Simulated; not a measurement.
Molecular dynamics of KAsH2O4

Input file:

```yaml
crystal:
  lattice:
    - [0.0, 5.605655, 3.706896]
    - [5.530135, 0.0, 3.706896]
    - [5.530135, 5.605655, 0.0]
  atoms:
    - { symbol: K, position: [1.10266811, 0.90362938, 0.51287075] }
    - { symbol: K, position: [0.8566357, 0.76702182, 0.11501861] }
    - { symbol: H, position: [0.84453546, 0.40345001, 0.80033814] }
    - { symbol: H, position: [0.354037, 0.91409233, 0.05591903] }
    - { symbol: H, position: [0.28803887, 0.57574832, 0.77271391] }
    - { symbol: H, position: [0.41961135, 0.21476432, 0.38402412] }
    - { symbol: As, position: [0.23692315, 0.22256061, 0.79356237] }
    - { symbol: As, position: [0.47995858, 0.56032477, 0.98030783] }
    - { symbol: O, position: [-0.05008221, 0.21154802, 0.84876293] }
    - { symbol: O, position: [0.76475984, 0.59504674, 0.73609656] }
    - { symbol: O, position: [0.18761251, 0.05612339, 0.07200219] }
    - { symbol: O, position: [0.48184281, 0.76644196, 0.04671912] }
    - { symbol: O, position: [0.36912536, 0.1538771, 0.57075903] }
    - { symbol: O, position: [0.29573573, 0.65030355, -0.11892639] }
    - { symbol: O, position: [0.33861447, 0.52463147, 0.64747667] }
    - { symbol: O, position: [0.43381922, 0.24705953, 0.21099709] }
basis:
  ecutwfc: 420.0
kpoints:
  mp_grid: { grid: [2, 2, 2] }
hamiltonian:
  xc: lda
scf:
  occupations: { method: fermi_dirac, width: 0.05 }
  lower_state_search: "off"
md:
  timestep: 0.5
  n_steps: 300
  ensemble: nvt_nose_hoover
  temperature: 2400.0
  initial_velocities: maxwell_boltzmann
  seed: 337737
  nose_hoover: { tau: 100.0, chain_length: 5 }
```

Launched with:

```bash
$ dft run input.yaml --threads 1 --pin off --max-ram 3072MiB --backend cpu --events-out ev --progress --plain --runs-dir out
```

It goes on from the last frame of an earlier run, with new velocities.

Output, in part (step lines):

```
md step     0: t =     0.00 fs  T =  2400.0 K  F+E_penalty+E_count = -17043.63944180 eV  E_kin = 4.653360 eV  conserved = -17038.98608184 eV  (10 SCF iters)
md step     1: t =     0.50 fs  T =  2361.0 K  F+E_penalty+E_count = -17043.56324347 eV  E_kin = 4.577797 eV  conserved = -17038.98544677 eV  (9 SCF iters)
md step     2: t =     1.00 fs  T =  2299.2 K  F+E_penalty+E_count = -17043.44238042 eV  E_kin = 4.457828 eV  conserved = -17038.98455745 eV  (9 SCF iters)
md step     3: t =     1.50 fs  T =  2221.2 K  F+E_penalty+E_count = -17043.29023145 eV  E_kin = 4.306719 eV  conserved = -17038.98353099 eV  (9 SCF iters)
md step     4: t =     2.00 fs  T =  2135.3 K  F+E_penalty+E_count = -17043.12264126 eV  E_kin = 4.140203 eV  conserved = -17038.98248559 eV  (9 SCF iters)
md step     5: t =     2.50 fs  T =  2049.8 K  F+E_penalty+E_count = -17042.95584676 eV  E_kin = 3.974340 eV  conserved = -17038.98160436 eV  (5 SCF iters)
md step     6: t =     3.00 fs  T =  1971.5 K  F+E_penalty+E_count = -17042.80355563 eV  E_kin = 3.822635 eV  conserved = -17038.98109433 eV  (4 SCF iters)
md step     7: t =     3.50 fs  T =  1904.7 K  F+E_penalty+E_count = -17042.67385095 eV  E_kin = 3.693086 eV  conserved = -17038.98104581 eV  (4 SCF iters)
[... lines left out ...]
md step   299: t =   149.50 fs  T =  2580.0 K  F+E_penalty+E_count = -17041.84342842 eV  E_kin = 5.002320 eV  conserved = -17038.98001857 eV  (5 SCF iters)
md step   300: t =   150.00 fs  T =  2519.6 K  F+E_penalty+E_count = -17041.71730197 eV  E_kin = 4.885297 eV  conserved = -17038.97958499 eV  (9 SCF iters)
```

The steps, from the saved trajectory:

```
time (fs)  T (K)  potential energy less start (eV)  conserved less start (meV/atom)
      0.0   2400                             0.000                             0.00
      5.0   1767                             1.231                             0.25
     10.0   1516                             1.724                             0.28
     15.0   1760                             1.257                             0.04
     20.0   1580                             1.622                             0.13
     25.0   1557                             1.687                             0.17
     30.0   1363                             2.090                             0.35
     35.0   1572                             1.708                            -0.06
     40.0   2200                             0.541                             0.28
     45.0   2390                             0.226                            -0.24
     50.0   1882                             1.275                             0.31
     55.0   1562                             1.940                             0.23
     60.0   1364                             2.378                             0.34
     65.0   1339                             2.476                             0.41
     70.0   1712                             1.818                             0.27
     75.0   1728                             1.868                             0.29
     80.0   1790                             1.834                             0.47
     85.0   2446                             0.670                             0.26
     90.0   2345                             0.998                             0.41
     95.0   2011                             1.760                             0.42
    100.0   2194                             1.509                             0.29
    105.0   2082                             1.842                             0.22
    110.0   1291                             3.467                             0.48
    115.0   1844                             2.474                             0.23
    120.0   1813                             2.643                             0.33
    125.0   1846                             2.674                             0.40
    130.0   2476                             1.566                             0.21
    135.0   2061                             2.493                             0.46
    140.0   2411                             1.913                             0.40
    145.0   2916                             1.051                             0.36
    150.0   2520                             1.922                             0.41
```

All steps were run. The conserved energy stayed within 0.76 meV per atom of its start (net change 0.41 meV per atom), so the integration is sound. The mean temperature of the second half is 11 % below the set value. A run of 0.15 ps of so small a system gives no equilibrium averages. Limits of this set-up: coarse k mesh.

Mean squared displacements from the first frame to the last, about the centre of mass: K 1.40 Å², H 1.66 Å², As 0.17 Å², O 0.65 Å².

Last frame:

```xyz
16
Lattice="0.0000 5.6057 3.7069 5.5301 0.0000 3.7069 5.5301 5.6057 0.0000" Properties=species:S:1:pos:R:3
K 8.723 9.157 7.975
K 5.139 5.730 4.773
H 6.490 8.444 4.829
H 5.509 2.508 4.364
H 6.977 6.786 2.652
H 1.662 4.387 3.703
As 5.423 5.794 1.537
As 8.371 7.918 4.272
O 5.631 4.349 0.672
O 6.763 7.529 4.607
O 0.482 1.682 0.579
O 3.877 2.623 5.436
O 4.147 5.665 2.525
O 3.192 1.534 2.853
O 6.812 5.705 2.801
O 2.424 3.845 3.388
```

The run took 18 min on 1 thread of Intel(R) Xeon(R) Platinum 8259CL CPU @ 2.50GHz (Skylake/Cascade Lake) (shared host), peak memory 0.57 GiB.
